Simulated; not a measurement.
# 1T monolayer SnSe2, cell of 3 atoms

What do PBEsol, HSE06 and r²SCAN give for the perfect crystal in this cell, and at what cost?

Program: unnamed code, PAW, plane waves. These are calculated values, not measurements.

**Experimental background.**

From “Temperature Dependent Excitonic Transition Energy and Enhanced Electron-Phonon Coupling in Layered Ternary SnS2-xSex Semiconductors with Fully Tunable Stoichiometry”, 2021, pmc:8069899, for a bulk crystal of SnSe2 at 300 K: band gap 1.207 eV (an exciton energy, a little under the gap).

The results are compared with them further down.

## (1) Starting point

3 atoms (1 Sn, 2 Se); a = 3.801 Å, b = 3.801 Å, c = 18.000 Å, α = 90.00°, β = 90.00°, γ = 120.00°.

Steps to follow: (2) PBEsol single point at a 9×9×1 mesh, on 7 threads; (3) HSE06 single point at a 9×9×1 mesh, on 7 threads; (4) r²SCAN single point at a 9×9×1 mesh, on 7 threads.

## (2) PBEsol single point

The input, in.yaml:

```yaml
crystal:
  lattice:
    - [3.801494, 0.000000, 0.000000]
    - [-1.900747, 3.292190, 0.000000]
    - [0.000000, 0.000000, 18.000000]
  atoms:
    - { symbol: Sn, position: [0.000000, 0.000000, 0.500000] }
    - { symbol: Se, position: [0.333333, 0.666667, 0.588169] }
    - { symbol: Se, position: [0.666667, 0.333333, 0.411831] }
kpoints:
  mp_grid: { grid: [9, 9, 1] }
  band_path: { path: [VBM, CBM], npoints: 2 }
hamiltonian:
  xc: pbesol
scf:
  occupations: { method: fermi_dirac, width: 0.01 }
output:
  forces: true
  eigenvalues: true
  stress: true
  populations: true
```

Log:

```text
Pseudopotentials: kind: paw
Functional definition: PBEsol
  exchange = pbesol_x
  correlation = pbesol_c
Crystal: 3 atoms, lattice volume = 225.274 Å³
Basis set: ecut = 420 eV, 4417 PW (Γ), exchange–correlation on 54×54×250 points (8 copies of the dense FFT grid, shifted against one another)
Bands: 28, of which v1, the nominal top of the filled ones, is band 23 counted from 1 (22 counted from 0)
Symmetry: 12 space group operations
Space group: P-3m1 (ITA 164), of the structure as read, at distance tolerance 6.1e-5 Å
k-points: 12 of 81
Non-local potential: Sn, projectors of the file, l = 0: 2, l = 1: 2, l = 2: 2, l = 3: 2
Non-local potential: Se, projectors of the file, l = 0: 2, l = 1: 2, l = 2: 3, l = 3: 1
PAW form: soft (Blöchl's): semilocal exchange-correlation on the pseudo side does not see the compensation charge
PAW frozen core: Sn, regenerated for the run's functional, and the local potential with it (the file was generated under x = pbe(κ = 0.804, μ = 0.2195149727645171), c = pbe(β = 0.06672455060314922))
PAW frozen core: Se, regenerated for the run's functional, and the local potential with it (the file was generated under x = pbe(κ = 0.804, μ = 0.2195149727645171), c = pbe(β = 0.06672455060314922))
PAW one-centre angular grid: Sn, 590 points (default); XC on 64 Gauss nodes
PAW one-centre angular grid: Se, 590 points (default); XC on 64 Gauss nodes
Initial density: superposition of atomic densities (neutral atoms: chi_scale 0, normalization atom), corrected by the library's trained network
Initial wavefunctions: pseudopotential atomic-orbital guess
Functional: x = pbesol(κ = 0.804, μ = 0.12345679012345678), c = pbesol(β = 0.046)
SCF iter   1: F=—  HF=-16799.162931 eV  |F-HF|=—  |Δ(HF+E_count)|=         —  Δρ=1.52e-3  dr2=5.68e-3  ethr=1.77e-3  ⟨swp⟩=8.7  Hψ=1689  notcnv=0
preconditioner: auto → Resta (q_TF=auto, 2.094 Å⁻¹)  ε∞=1.6  [insulator: Δε(μ)=0.785 eV  Ē_g=15.859 eV  σ=0.010 eV  W_gap=1.00  n_scr=40 (ndim 8)  ℏωp=12.6 eV  f_vac=0.644  D(μ)=0.00/eV (n_scr^D=0)  ε∞_Penn≈1.6  vacuum switching on, ρ_ref=1.8e-2 e/Å³]
SCF iter   2: F=—  HF=-16799.161015 eV  |F-HF|=—  |Δ(HF+E_count)|=   1.92e-3  Δρ=7.17e-4  dr2=9.89e-4  ethr=1.23e-5  ⟨swp⟩=4.0  Hψ=893  notcnv=0  defer=12
SCF iter   3: F=—  HF=-16799.161374 eV  |F-HF|=—  |Δ(HF+E_count)|=   3.59e-4  Δρ=2.51e-4  dr2=1.26e-4  ethr=2.15e-6  ⟨swp⟩=2.9  Hψ=547  notcnv=0  defer=12
SCF iter   4: F=—  HF=-16799.161410 eV  |F-HF|=—  |Δ(HF+E_count)|=   3.65e-5  Δρ=1.07e-4  dr2=1.74e-5  ethr=2.73e-7  ⟨swp⟩=2.0  Hψ=525  notcnv=0  defer=12
SCF iter   5: F=—  HF=-16799.161421 eV  |F-HF|=—  |Δ(HF+E_count)|=   1.08e-5  Δρ=4.06e-5  dr2=1.57e-5  ethr=3.79e-8  ⟨swp⟩=3.1  Hψ=773  notcnv=0  defer=12
SCF iter   6: F=—  HF=-16799.161418 eV  |F-HF|=—  |Δ(HF+E_count)|=   3.35e-6  Δρ=8.46e-6  dr2=1.85e-7  ethr=3.41e-8  ⟨swp⟩=2.0  Hψ=387  notcnv=0  defer=12
SCF iter   7: F=-16799.161418 eV  HF=-16799.161418 eV  |F-HF|=1.56e-8  |Δ(HF+E_count)|=   4.85e-8  Δρ=2.42e-6  dr2=1.38e-8  ethr=2.17e-10  ⟨swp⟩=11.8  Hψ=1642  notcnv=0
SCF 1 converged in 7 iterations: F = -16799.161418 eV  dr2 = 1.38e-8
NSCF: frozen V_eff on 7 k-points
NSCF: frozen V_eff on 7 k-points
NSCF: frozen V_eff on 1 k-points
NSCF: frozen V_eff on 2 k-points
NSCF: frozen V_eff on 6 k-points
NSCF: frozen V_eff on 3 k-points
NSCF: frozen V_eff on 6 k-points
NSCF: frozen V_eff on 6 k-points
NSCF: frozen V_eff on 4 k-points
NSCF: frozen V_eff on 1 k-points
NSCF: frozen V_eff on 4 k-points
NSCF: frozen V_eff on 1 k-points
NSCF: frozen V_eff on 3 k-points
SCF converged after 7 iterations
Free energy (F): -16799.161418 eV
Harris-Foulkes:  -16799.161418 eV  (|F-HF|=1.56e-8)
Internal energy: -16799.161418 eV  (E = F + TS)
E sigma→0 (E₀):  -16799.161418 eV
Fermi energy:    -0.808909 eV
--- Per-component energies (eV) ---
  E_band       = -1282.098087
  E_kinetic    = 424.972037
  E_local      = -30053.058425  (includes V_loc(G=0)·N_el)
  E_nonlocal   = -1214.532987
  E_hartree    = 14889.182714
  E_xc         = -584.288910
  E_vxc        = -291.336957  (∫ρ·V_xc dr)
  E_paw        = -7805.532473  (= ΣΔE_a)
  E_vpaw       = 73.493797  (= ΣTr[D̂ρ^β])
  E_aug_tail   = -0.001231  (compensation charges beyond the density's cutoff)
  E_ewald      = 7541.796116
  E_core_change = 2.301741  (= ΣΔE_core)
  E_smearing   = -0.000000  (= −TS)
  E_closure    = -0.000000  (closes the sum)
  Σ components = -16799.161418   (vs F -16799.161418, Δ=0.00e0)
--- Forces (eV/Å), atoms counted from 1 ---
  atom   1  Sn     0.00000000    -0.00000000     0.00000000
  atom   2  Se    -0.00000000     0.00000000    -0.00044564
  atom   3  Se     0.00000000    -0.00000000     0.00044564
  max |Σ_I F_I| component: 2.11e-30 eV/Å
--- Stress (GPa, compression-positive) ---
        0.008405       0.000000       0.000000
        0.000000       0.008405       0.000000
        0.000000       0.000000      -0.001074
  P = ⅓ Tr σ = 0.0052 GPa (0.052 kbar)
--- Band table (eV; the first three rows and the last of 12) ---
  k-point 0: bands = ["-47.9690", "-47.9690", "-47.9690", "-47.9690", "-47.9428", "-47.9428", "-47.9425", "-47.9425", "-47.9323", "-47.9322", "-22.3081", "-22.3081", "-22.2665", "-22.2550", "-22.2550", "-14.8827", "-13.5024", "-6.9285", "-2.4259", "-1.6932", "-1.6932", "-1.2875", "-1.2875", "0.4197", "1.8261", "3.3982", "3.3982", "4.3779"]
  k-point 1: bands = ["-47.9690", "-47.9690", "-47.9689", "-47.9689", "-47.9428", "-47.9428", "-47.9425", "-47.9425", "-47.9323", "-47.9322", "-22.3133", "-22.3032", "-22.2632", "-22.2583", "-22.2548", "-14.7610", "-13.4158", "-6.9542", "-2.7218", "-2.3651", "-2.0756", "-1.9214", "-1.2086", "0.9871", "2.4693", "3.2690", "3.6868", "4.6306"]
  k-point 2: bands = ["-47.9690", "-47.9690", "-47.9688", "-47.9687", "-47.9428", "-47.9428", "-47.9426", "-47.9425", "-47.9322", "-47.9321", "-22.3284", "-22.2925", "-22.2675", "-22.2522", "-22.2519", "-14.4121", "-13.1923", "-7.1505", "-4.1344", "-2.9883", "-2.6815", "-2.1605", "-1.2833", "0.8214", "2.7914", "4.1770", "4.2306", "4.8491"]
  k-point 11: bands = ["-47.9687", "-47.9686", "-47.9686", "-47.9686", "-47.9430", "-47.9428", "-47.9428", "-47.9426", "-47.9319", "-47.9319", "-22.3231", "-22.3231", "-22.2563", "-22.2563", "-22.2336", "-12.9090", "-12.9090", "-8.4419", "-4.9873", "-4.9873", "-4.6090", "-2.1306", "-2.1306", "0.6055", "4.0116", "4.0116", "5.4306", "6.9002"]
--- Löwdin populations: 3 sites ---
  site symbol       q [e]
     0     Sn     13.3702
     1     Se     16.2496
     2     Se     16.2496
  spilling = 0.002838 (of n_electrons = 46.000000)
```

Wall time 1.8 s (7 threads, shared host); peak memory 0.82 GiB.

Spacing of the frontier levels at a 9×9×1 mesh: 0.80 eV (-1.209 to -0.409 eV).

Between the zone's band edges, which the band path joins, the gap is 0.739 eV.

## (3) HSE06 single point

Edit in.yaml of step 2 so:

```diff
@@ -13,3 +13,3 @@
 hamiltonian:
-  xc: pbesol
+  xc: hse06
 scf:
@@ -19,3 +19,2 @@
   eigenvalues: true
-  stress: true
   populations: true
```

Log:

```text
[... 1 set-up line as earlier in the session ...]
Functional definition: HSE06
  parameter a = 0.25
  parameter omega = 0.11/bohr
  exchange = pbe_x - a*pbe_x_sr(omega) + a*exact_x_sr(omega)
  correlation = pbe_c
Crystal: 3 atoms, lattice volume = 225.274 Å³
Basis set: ecut = 420 eV, 4417 PW (Γ), exchange–correlation on 54×54×250 points (8 copies of the dense FFT grid, shifted against one another)
Bands: 28, of which v1, the nominal top of the filled ones, is band 23 counted from 1 (22 counted from 0)
[... 2 set-up lines as earlier in the session ...]
k-points: 12 of 81
[... 9 set-up lines as earlier in the session ...]
Functional: x = pbe(κ = 0.804, μ = 0.2195149727645171), c = pbe(β = 0.06672455060314922), warm-up for x = pbe(κ = 0.804, μ = 0.2195149727645171) + 0.25 (exact − pbe) at short range (hse, ω = 0.20786987370883472 Å⁻¹), c = pbe(β = 0.06672455060314922); HSE06 as pw.x's `hse` composes it (authors' and Libxc's form: `xc: wpbeh`)
SCF iter   1: F=—  HF=-16963.357562 eV  |F-HF|=—  |Δ(HF+E_count)|=         —  Δρ=9.22e-4  dr2=3.16e-3  ethr=1.77e-3  ⟨swp⟩=12.6  Hψ=1422  notcnv=2
preconditioner: auto → none  [insulator: Δε(μ)=0.855 eV  Ē_g=9.756 eV  σ=0.010 eV  W_gap=1.00  n_scr=40 (ndim 8)  ℏωp=9.9 eV  f_vac=0.644  D(μ)=0.00/eV (n_scr^D=0)]
SCF iter   2: F=—  HF=-16963.358629 eV  |F-HF|=—  |Δ(HF+E_count)|=   1.07e-3  Δρ=5.34e-4  dr2=1.55e-3  ethr=6.87e-6  ⟨swp⟩=6.2  Hψ=1233  notcnv=0  defer=9
SCF iter   3: F=—  HF=-16963.358666 eV  |F-HF|=—  |Δ(HF+E_count)|=   3.73e-5  Δρ=2.93e-4  dr2=1.67e-4  ethr=3.36e-6  ⟨swp⟩=6.0  Hψ=940  notcnv=0  defer=14
SCF iter   4: F=-16963.359148 eV  HF=-16963.359038 eV  |F-HF|=1.10e-4  |Δ(HF+E_count)|=   3.72e-4  Δρ=1.34e-4  dr2=2.02e-5  ethr=3.64e-7  ⟨swp⟩=5.0  Hψ=826  notcnv=0  defer=11
SCF 1 stopped early in 4 iterations: F = -16963.359148 eV  dr2 = 2.02e-5
Initial density: handed on by an earlier stage of this run
Initial wavefunctions: those handed on with the density
Functional: x = pbe(κ = 0.804, μ = 0.2195149727645171) + 0.25 (exact − pbe) at short range (hse, ω = 0.20786987370883472 Å⁻¹), c = pbe(β = 0.06672455060314922); HSE06 as pw.x's `hse` composes it (authors' and Libxc's form: `xc: wpbeh`)
Exchange kernel: α = 0.2500, screened, ω = 0.2079 Å⁻¹, Wigner–Seitz truncation, v(0) = 1045.4026 eV·Å³, q-mesh 9×9×1, nearest image of the exchange supercell L = 18.00 Å, pair-density grid 18×18×75, without the augmentation charges, whose exchange is taken in its separable form by FFT convolution over the k-point mesh (sized by the pseudopotential files, 24×24×125 at the most), smooth part of the [...]
Frozen-core exchange: fock
SCF iter   1: F=—  HF=-16970.507578 eV  |F-HF|=—  |Δ(HF+E_count)|=         —  Δρ=3.43e-3  dr2=2.34e-2  ethr=4.40e-7  ⟨swp⟩=15.8  Hψ=1957  notcnv=2
preconditioner: auto → none  [insulator: Δε(μ)=1.493 eV  Ē_g=11.082 eV  σ=0.010 eV  W_gap=1.00  n_scr=40 (ndim 8)  ℏωp=9.9 eV  f_vac=0.644  D(μ)=0.00/eV (n_scr^D=0)]
SCF iter   2: F=—  HF=-16970.496102 eV  |F-HF|=—  |Δ(HF+E_count)|=   1.15e-2  Δρ=1.79e-3  dr2=1.00e-2  ethr=4.40e-7  ⟨swp⟩=6.2  Hψ=1395  notcnv=0  defer=9
SCF iter   3: F=—  HF=-16970.494602 eV  |F-HF|=—  |Δ(HF+E_count)|=   1.50e-3  Δρ=8.11e-4  dr2=3.55e-3  ethr=4.40e-7  ⟨swp⟩=6.8  Hψ=1404  notcnv=0  defer=7
SCF iter   4: F=—  HF=-16970.505667 eV  |F-HF|=—  |Δ(HF+E_count)|=   1.11e-2  Δρ=6.87e-4  dr2=6.38e-4  ethr=4.40e-7  ⟨swp⟩=4.8  Hψ=1322  notcnv=0  defer=2
SCF iter   5: F=—  HF=-16970.505517 eV  |F-HF|=—  |Δ(HF+E_count)|=   1.51e-4  Δρ=1.59e-4  dr2=5.64e-5  ethr=4.40e-7  ⟨swp⟩=3.7  Hψ=912  notcnv=0  defer=6
SCF iter   6: F=—  HF=-16970.505731 eV  |F-HF|=—  |Δ(HF+E_count)|=   2.14e-4  Δρ=7.39e-5  dr2=2.79e-5  ethr=7.13e-8  ⟨swp⟩=4.3  Hψ=890  notcnv=0  defer=4
iter 7 solved again at ethr=2.94e-10 eV; its pass at ethr=5.87e-8 eV (dr2=1.35e-7 eV) is discarded
SCF iter   7: F=-16970.505725 eV  HF=-16970.505724 eV  |F-HF|=6.60e-7  |Δ(HF+E_count)|=   7.02e-6  Δρ=8.90e-6  dr2=1.06e-6  ethr=2.94e-10  ⟨swp⟩=4.6  Hψ=1887  notcnv=0  defer=4
SCF 2 stopped early in 7 iterations: F = -16970.505725 eV  dr2 = 1.06e-6
  Residual-converged pass: ⟨swp⟩=2.5  Hψ=732  notcnv=0  max |occ|·‖R‖ = 5.8e-6 eV (tolerance 6.7e-6 eV)  dr2=1.06e-6  dr2_onsite=2.27e-8  max |Δocc| = 0.0e0
[... from here the SCF cycle lines were not kept, up to the last twenty ...]
hybrid outer 1: dexx = +1.339e-2 eV, tail = 1.50e-4 eV
SCF iter   1: F=—  HF=-16970.505908 eV  |F-HF|=—  |Δ(HF+E_count)|=         —  Δρ=2.59e-5  dr2=8.43e-7  ethr=1.63e-6  ⟨swp⟩=6.1  Hψ=726  notcnv=0
preconditioner: auto → none  [insulator: Δε(μ)=1.506 eV  Ē_g=11.085 eV  σ=0.010 eV  W_gap=1.00  n_scr=40 (ndim 8)  ℏωp=9.9 eV  f_vac=0.644  D(μ)=0.00/eV (n_scr^D=0)]
SCF iter   2: F=—  HF=-16970.505910 eV  |F-HF|=—  |Δ(HF+E_count)|=   2.60e-6  Δρ=1.71e-5  dr2=4.35e-7  ethr=1.67e-9  ⟨swp⟩=4.3  Hψ=1227  notcnv=0
SCF iter   3: F=—  HF=-16970.505910 eV  |F-HF|=—  |Δ(HF+E_count)|=   8.02e-8  Δρ=3.69e-6  dr2=1.12e-7  ethr=7.81e-10  ⟨swp⟩=3.8  Hψ=787  notcnv=0  defer=5
SCF iter   4: F=—  HF=-16970.505911 eV  |F-HF|=—  |Δ(HF+E_count)|=   7.39e-7  Δρ=2.77e-6  dr2=2.56e-8  ethr=6.59e-11  ⟨swp⟩=4.7  Hψ=1283  notcnv=0  defer=7
SCF iter   5: F=—  HF=-16970.505911 eV  |F-HF|=—  |Δ(HF+E_count)|=   8.40e-9  Δρ=1.53e-6  dr2=3.45e-9  ethr=5.15e-11  ⟨swp⟩=3.4  Hψ=712  notcnv=0  defer=4
SCF iter   6: F=-16970.505911 eV  HF=-16970.505911 eV  |F-HF|=8.11e-10  |Δ(HF+E_count)|=   7.24e-9  Δρ=4.66e-7  dr2=2.69e-10  ethr=5.41e-12  ⟨swp⟩=4.4  Hψ=996  notcnv=0  defer=5
SCF 3 converged in 6 iterations: F = -16970.505911 eV  dr2 = 2.69e-10
  Residual-converged pass: ⟨swp⟩=3.0  Hψ=639  notcnv=0  max |occ|·‖R‖ = 5.0e-7 eV (tolerance 5.4e-7 eV)  dr2=2.69e-10  dr2_onsite=1.86e-9  max |Δocc| = 0.0e0
hybrid outer 2: dexx = +9.241e-7 eV, tail = 4.58e-8 eV, Δε = 3.05e-3 eV (about 1.21e-4 eV left of the loop's levels), ΔF = 1.13e-2 eV/Å (tail 2.02e-3)
SCF iter   1: F=—  HF=-16970.505911 eV  |F-HF|=—  |Δ(HF+E_count)|=         —  Δρ=7.62e-7  dr2=7.45e-10  ethr=4.98e-10  ⟨swp⟩=10.3  Hψ=852  notcnv=2
preconditioner: auto → none  [insulator: Δε(μ)=1.507 eV  Ē_g=11.085 eV  σ=0.010 eV  W_gap=1.00  n_scr=40 (ndim 8)  ℏωp=9.9 eV  f_vac=0.644  D(μ)=0.00/eV (n_scr^D=0)]
SCF iter   2: F=-16970.505911 eV  HF=-16970.505911 eV  |F-HF|=1.82e-10  |Δ(HF+E_count)|=  8.37e-11  Δρ=3.75e-7  dr2=1.99e-10  ethr=1.50e-12  ⟨swp⟩=4.0  Hψ=1143  notcnv=0
SCF 4 converged in 2 iterations: F = -16970.505911 eV  dr2 = 1.99e-10
  Residual-converged pass: ⟨swp⟩=2.2  Hψ=531  notcnv=0  max |occ|·‖R‖ = 8.0e-7 eV (tolerance 8.7e-7 eV)  dr2=1.99e-10  dr2_onsite=3.37e-10  max |Δocc| = 0.0e0
hybrid outer 3: dexx = +4.827e-10 eV, tail = 1.08e-9 eV, Δε = 5.84e-5 eV (about 1.78e-5 eV left of the loop's levels), ΔF = 1.20e-4 eV/Å (tail 1.63e-4)
NSCF: frozen V_eff on 7 k-points
NSCF: frozen V_eff on 7 k-points
NSCF: frozen V_eff on 1 k-points
NSCF: frozen V_eff on 2 k-points
NSCF: frozen V_eff on 6 k-points
NSCF: frozen V_eff on 3 k-points
NSCF: frozen V_eff on 6 k-points
NSCF: frozen V_eff on 6 k-points
NSCF: frozen V_eff on 4 k-points
NSCF: frozen V_eff on 4 k-points
NSCF: frozen V_eff on 1 k-points
NSCF: frozen V_eff on 3 k-points
hybrid SCF converged: 3 outer / 15 inner (+4 warm-up), last move |dexx| = 4.83e-10 eV, tail = 1.08e-9 eV
Stability not checked: this state was not tested for a lower state beside it, because the functional holds exact exchange (a hybrid, or Hartree-Fock), whose exchange loop this test does not read (fock_operator; see scf.lower_state_search)
Free energy (F): -16970.505911 eV
Harris-Foulkes:  -16970.505911 eV  (|F-HF|=1.82e-10)
Internal energy: -16970.505911 eV  (E = F + TS)
E sigma→0 (E₀):  -16970.505911 eV
Fermi energy:    -0.927158 eV
--- Per-component energies (eV) ---
  E_band       = -1406.393515
  E_kinetic    = 422.042958
  E_local      = -30037.993259  (includes V_loc(G=0)·N_el)
  E_nonlocal   = -1224.279947
  E_hartree    = 14887.689737
  E_xc         = -466.294870
  E_vxc        = -232.448877  (∫ρ·V_xc dr)
  E_exx        = -172.974018  (= α·E_x^exact, valence–valence)
  E_paw        = -7918.608314  (= ΣΔE_a)
  E_vpaw       = 236.854820  (= ΣTr[D̂ρ^β])
  E_aug_tail   = -0.001229  (compensation charges beyond the density's cutoff)
  E_ewald      = 7541.796116
  E_core_change = -1.883087  (= ΣΔE_core)
  E_smearing   = -0.000000  (= −TS)
  E_closure    = -0.000000  (closes the sum)
  Σ components = -16970.505911   (vs F -16970.505911, Δ=0.00e0)
--- Forces (eV/Å), atoms counted from 1 ---
  atom   1  Sn    -0.00000000     0.00000000     0.00000000
  atom   2  Se    -0.00000000     0.00000000    -0.18066177
  atom   3  Se    -0.00000000    -0.00000000     0.18066177
  max |Σ_I F_I| component: 9.25e-18 eV/Å
--- Band table (eV; the first three rows and the last of 12) ---
  k-point 0: bands = ["-52.1391", "-52.1391", "-52.1390", "-52.1390", "-52.1115", "-52.1115", "-52.1113", "-52.1113", "-52.0993", "-52.0991", "-24.9476", "-24.9476", "-24.8835", "-24.8771", "-24.8771", "-16.6404", "-15.1176", "-7.7648", "-3.0455", "-2.2265", "-2.2265", "-1.7637", "-1.7637", "0.7591", "2.2751", "3.8892", "3.8892", "4.4613"]
  k-point 1: bands = ["-52.1391", "-52.1390", "-52.1390", "-52.1390", "-52.1115", "-52.1115", "-52.1114", "-52.1113", "-52.0992", "-52.0991", "-24.9539", "-24.9436", "-24.8812", "-24.8786", "-24.8760", "-16.5063", "-15.0220", "-7.7820", "-3.3037", "-2.9786", "-2.6343", "-2.4058", "-1.6805", "1.3220", "2.9239", "3.7132", "4.2029", "4.7334"]
  k-point 2: bands = ["-52.1390", "-52.1390", "-52.1389", "-52.1388", "-52.1115", "-52.1115", "-52.1114", "-52.1114", "-52.0992", "-52.0990", "-24.9711", "-24.9353", "-24.8874", "-24.8715", "-24.8692", "-16.1216", "-14.7749", "-7.9773", "-4.8534", "-3.5938", "-3.2903", "-2.7488", "-1.7597", "1.1508", "3.2407", "4.6386", "4.7982", "5.0123"]
  k-point 11: bands = ["-52.1387", "-52.1387", "-52.1387", "-52.1387", "-52.1115", "-52.1115", "-52.1115", "-52.1114", "-52.0990", "-52.0990", "-24.9685", "-24.9685", "-24.8746", "-24.8746", "-24.8509", "-14.4599", "-14.4599", "-9.4266", "-5.7827", "-5.7827", "-5.3795", "-2.6983", "-2.6983", "0.9270", "4.5143", "4.5143", "6.0599", "7.4028"]
--- Löwdin populations: 3 sites ---
  site symbol       q [e]
     0     Sn     13.2746
     1     Se     16.2918
     2     Se     16.2918
  spilling = 0.003081 (of n_electrons = 46.000000)
```

Run time: 5.7 min. Hardware: 7 threads, shared host; peak memory 5.1 GiB.

Top filled level -1.680 eV, lowest empty level -0.174 eV: 1.51 eV apart at a 9×9×1 mesh.

Between the zone's band edges, which the band path joins, the gap is 1.439 eV.

(Part 1 of 2 ends here.)
